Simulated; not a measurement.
# K: stress in a strained cell

K is deformed so: equal xy, yz and zx engineering shear strains of -1 %. What stress and forces result, by LAPW, PAW and all-electron datasets made for the crystal?

Method: DFT PBEsol, scalar-relativistic.

## Step 1: The structure to begin with

Symmetry: Im-3m, No. 229, cubic system. Conventional cell: a = 5.395 Å, b = 5.395 Å, c = 5.395 Å, α = 90.00°, β = 90.00°, γ = 90.00°.

Structure file:

```xyz
1
Lattice="-2.6976 2.6976 2.6976 2.6976 -2.6976 2.6976 2.6976 2.6976 -2.6976" Properties=species:S:1:pos:R:3 pbc="T T T"
K     0.0000    0.0000    0.0000
```

## Step 2: After the deformation

Space group Im-3m before, R-3m after.

## Step 3: LAPW, all electrons

File input.yaml:

```yaml
crystal:
  lattice:
    - [-2.7245341019, 2.6975585167, 2.6975585167]
    - [2.6975585167, -2.7245341019, 2.6975585167]
    - [2.6975585167, 2.6975585167, -2.7245341019]
  atoms:
    - { symbol: K, position: [0.0, 0.0, 0.0] }
kpoints:
  mp_grid: { grid: [10, 10, 10] }
scf:
  occupations: { method: fermi_dirac, width: 0.05 }
hamiltonian:
  xc: pbesol
  pseudopotentials: { kind: all_electron, lapw: { basis_error: 0.0005 } }
output:
  forces: true
  stress: true
  eigenvalues: true
```

Started as:

```
dft run input.yaml --threads 1 --pin off --max-ram 2048MiB --backend cpu --events-out ev --progress --plain --runs-dir out
```

Output (excerpt; [...] marks lines left out):

```text
LAPW: plane waves up to 3.952 Å⁻¹, error target 5.0e-4 eV per atom; small_component_spin mean_spin; K in spheres of 2.313 Å, 9 of its electrons in bands, Dirac shells []
[...]
Pseudopotentials: kind: all_electron
Pseudopotential: K, LAPW, valence charge 9, Koelling and Harmon's equation, gaussian nucleus
Functional definition: PBEsol
[...]
Crystal: 1 atoms, lattice volume = 78.513 Å³
Basis set: ecut = 59.49830329101256 eV, 79 PW (Γ), exchange–correlation at level 2
Bands: 9, of which v1, the nominal top of the filled ones, is band 5 counted from 1 (4 counted from 0)
Symmetry: 12 space group operations
Space group: R-3m (ITA 166), of the structure as read, at distance tolerance 4.3e-5 Å
k-points: 116 of 1000
[...]
SCF iter   1: F=—  HF=-16362.865488 eV  |F-HF|=—  |Δ(HF+E_count)|=         —  Δρ=1.21e-3  dr2=2.45e-3  ethr=2.72e-5  ⟨swp⟩=4.3  Hψ=8668  notcnv=0
[...]
SCF iter   7: F=-16362.865256 eV  HF=-16362.865256 eV  |F-HF|=2.79e-9  |Δ(HF+E_count)|=   2.43e-8  Δρ=1.63e-6  dr2=3.47e-9  ethr=1.75e-9  ⟨swp⟩=2.0  Hψ=3555  notcnv=0
[...]
SCF converged after 7 iterations
Free energy (F): -16362.865256 eV
[...]
E sigma→0 (E₀):  -16362.861213 eV
Entropy (-TS):   -0.008086 eV (-8.086 meV/atom)
Fermi energy:    1.626339 eV
[...]
--- Forces (eV/Å), atoms counted from 1 ---
  atom   1  K     -0.00000000     0.00000000     0.00000000
[...]
--- Stress (GPa, compression-positive) ---
       -0.307767       0.020835       0.020835
        0.020835      -0.307767       0.020835
        0.020835       0.020835      -0.307767
  P = ⅓ Tr σ = -0.3078 GPa (-3.078 kbar)
--- Band table (eV; the first three rows and the last of 116) ---
  k-point 0: bands = ["-30.4104", "-13.9255", "-13.9255", "-13.9252", "-0.4377", "5.8073", "5.8676", "5.8676", "6.7209"]
[...]
```

It took 4 s on 1 thread, shared host.

This run gives: pressure -0.31 GPa; no gap.

## Step 4: PAW with frozen cores

Edit input.yaml of step 3 so:

```diff
@@ -13,3 +13,3 @@
   xc: pbesol
-  pseudopotentials: { kind: all_electron, lapw: { basis_error: 0.0005 } }
+  pseudopotentials: { kind: paw }
 output:
@@ -18 +18,6 @@
   eigenvalues: true
+  efg: { contact_densities: true }
+  write_density: true
+  write_potential: true
+  elf: true
+  volumetric_format: npy
```

Started as:

```
dft run input.yaml --threads 1 --pin off --max-ram 2048MiB --backend cpu --events-out ev --progress --plain --runs-dir out
```

Output (excerpt; [...] marks lines left out):

```text
[...]
Pseudopotentials: kind: paw
Pseudopotential: K, paw, valence charge 9, recommended cutoff 420 eV (normal)
[... 1 set-up line as earlier in the session ...]
[...]
Crystal: 1 atoms, lattice volume = 78.513 Å³
Basis set: ecut = 420 eV, 1511 PW (Γ), exchange–correlation on 64×64×64 points (8 copies of the dense FFT grid, shifted against one another)
Bands: 9, of which v1, the nominal top of the filled ones, is band 5 counted from 1 (4 counted from 0)
[... 2 set-up lines as earlier in the session ...]
k-points: 116 of 1000
[...]
SCF iter   1: F=—  HF=-1516.021333 eV  |F-HF|=—  |Δ(HF+E_count)|=         —  Δρ=1.13e-3  dr2=4.90e-4  ethr=1.77e-3  ⟨swp⟩=5.5  Hψ=7886  notcnv=0
[...]
SCF iter   6: F=-1516.021060 eV  HF=-1516.021060 eV  |F-HF|=6.53e-10  |Δ(HF+E_count)|=   1.21e-8  Δρ=8.90e-7  dr2=1.61e-9  ethr=1.33e-10  ⟨swp⟩=4.4  Hψ=4748  notcnv=0
[...]
SCF converged after 6 iterations
Free energy (F): -1516.021060 eV
[...]
E sigma→0 (E₀):  -1516.017017 eV
Entropy (-TS):   -0.008086 eV (-8.086 meV/atom)
Fermi energy:    1.458302 eV
[...]
--- Forces (eV/Å), atoms counted from 1 ---
  atom   1  K      0.00000000    -0.00000000     0.00000000
[...]
--- Stress (GPa, compression-positive) ---
       -0.307865       0.020864       0.020864
        0.020864      -0.307865       0.020864
        0.020864       0.020864      -0.307865
  P = ⅓ Tr σ = -0.3079 GPa (-3.079 kbar)
--- PAW observables at the nuclei: V_zz in 10²¹ V/m², potentials from the cell's mean, atoms counted from 1 ---
  atom   1  K  V_zz =    +0.034591   η = 0.0000   by run symmetry: allowed
            electrostatic potential = -2057.771342 V   contact ρ = 34669.152787 e/Å³
--- Band table (eV; the first three rows and the last of 116) ---
  k-point 0: bands = ["-30.5783", "-14.0947", "-14.0947", "-14.0944", "-0.6057", "5.6396", "5.6999", "5.6999", "6.5532"]
[...]
```

Run time: 5.5 s. Hardware: 1 thread, shared host.

Read from it: pressure -0.31 GPa; no gap; Vzz K 0.03 (η = 0.00) (10²¹ V/m²).

The fields are shown in the conventional cell of this run's space group, carried over from its grid by interpolation.

Density in a lattice plane of the grid's cell (edges 7.67 and 4.63 Å, at 0.000 of the third edge), which holds K.

Ten even steps from ' ' (0.01 e/Å³) to '@' (4.14 e/Å³):
```
@@##--                                      --##
--::..                                      ..::
                                                
                                                
                                                
                                                
                                                
                                                
                                                
--::..                                      ..::
@@##--                                      --##
@@@@++..                                  ..++@@
```
Columns run along the first of these edges and rows up along the second, over one cell in 24 and 12 even steps from the bottom left corner. Atoms in the plane (fractional): K at (0.00, 0.00).

ELF in the same plane.

Ten even steps from '0' (0.03) to '9' (0.87):
```
999710035554445553001799
998300135544344553100389
541000245433233454200014
000002455432223455420000
001134555432223455543110
223455555432223455555432
001134555432223455543110
000002455432223455420000
541000245433233454200014
998300135544344553100389
999710035554445553001799
589820025555555552002898
```
Columns run along the first of these edges and rows up along the second, over one cell in 24 and 12 even steps from the bottom left corner. Atoms in the plane (fractional): K at (0.00, 0.00).

Both are smooth fields of the valence electrons: close to the nuclei they are not physical.

## Step 5: Datasets made for this crystal

Edit input.yaml of step 4 so:

```diff
@@ -13,3 +13,3 @@
   xc: pbesol
-  pseudopotentials: { kind: paw }
+  pseudopotentials: { kind: all_electron, datasets: crystal }
 output:
@@ -19,5 +19 @@
   efg: { contact_densities: true }
-  write_density: true
-  write_potential: true
-  elf: true
-  volumetric_format: npy
```

Started as:

```
dft run input.yaml --threads 1 --pin off --max-ram 2048MiB --backend cpu --events-out ev --progress --plain --runs-dir out
```

Output (excerpt; [...] marks lines left out):

```text
[...]
[... 1 set-up line as earlier in the session ...]
Pseudopotential: K, paw, valence charge 9, recommended cutoff 180 eV (normal), Koelling and Harmon's equation, gaussian nucleus
[... 1 set-up line as earlier in the session ...]
[...]
Crystal: 1 atoms, lattice volume = 78.513 Å³
Basis set: ecut = 180 eV, 429 PW (Γ), exchange–correlation on 48×48×48 points (8 copies of the dense FFT grid, shifted against one another)
Bands: 9, of which v1, the nominal top of the filled ones, is band 5 counted from 1 (4 counted from 0)
[... 2 set-up lines as earlier in the session ...]
k-points: 116 of 1000
[...]
SCF iter   1: F=—  HF=-16362.873161 eV  |F-HF|=—  |Δ(HF+E_count)|=         —  Δρ=3.86e-3  dr2=2.34e-2  ethr=2.57e-4  ⟨swp⟩=7.9  Hψ=8639  notcnv=1
[...]
In the spheres:  the bands' charges fall short by 4.1e-7 e at most (sound up to 1e-3)
Fermi energy:    1.626680 eV
[...]
  The terms above E_closure are by the made datasets' own strengths, without shells solved beside the bands.
--- Forces (eV/Å), atoms counted from 1 ---
  atom   1  K      0.00000000    -0.00000000    -0.00000000
[...]
--- Stress (GPa, compression-positive) ---
       -0.307119       0.020870       0.020870
        0.020870      -0.307119       0.020870
        0.020870       0.020870      -0.307119
  P = ⅓ Tr σ = -0.3071 GPa (-3.071 kbar)
--- PAW observables at the nuclei: V_zz in 10²¹ V/m², potentials from the cell's mean, atoms counted from 1 ---
  atom   1  K  V_zz =    +0.034224   η = 0.0000   by run symmetry: allowed
            electrostatic potential = -2056.351099 V   contact ρ = 34709.216386 e/Å³
--- Band table (eV; the first three rows and the last of 116) ---
  k-point 0: bands = ["-30.4104", "-13.9255", "-13.9255", "-13.9252", "-0.4373", "5.8074", "5.8677"]
[...]
```

Wall time 6.8 s (1 thread, shared host).

In short: pressure -0.31 GPa; no gap; Vzz K 0.03 (η = 0.00) (10²¹ V/m²).

## Step 6: Stress and forces compared

Stress (GPa, compression positive):

```tsv
method	xx	yy	zz	yz	xz	xy
LAPW	-0.31	-0.31	-0.31	0.02	0.02	0.02
PAW	-0.31	-0.31	-0.31	0.02	0.02	0.02
crystal datasets	-0.31	-0.31	-0.31	0.02	0.02	0.02
```

| method | pressure (GPa) | Vzz K (10²¹ V/m²) | SCF cycles, all passes | time |
| --- | --- | --- | --- | --- |
| LAPW | -0.31 | – | 7 | 4 s |
| PAW | -0.31 | 0.03 | 6 | 5.5 s |
| crystal datasets | -0.31 | 0.03 | 9 | 6.8 s |

## Step 7: Results

```
                                 quantity                                              value
                                 pressure  LAPW -0.31, PAW -0.31, crystal datasets -0.31 GPa
largest shear or deviatoric stress (LAPW)                                           0.02 GPa
```

The largest part of the stress beyond the pressure is 0.02 GPa in size. No run of the undeformed cell stands beside it, so the pressure holds what the given cell had before the change. PAW: stress within 0.01 GPa of LAPW. Crystal datasets: stress within 0.01 GPa of LAPW.
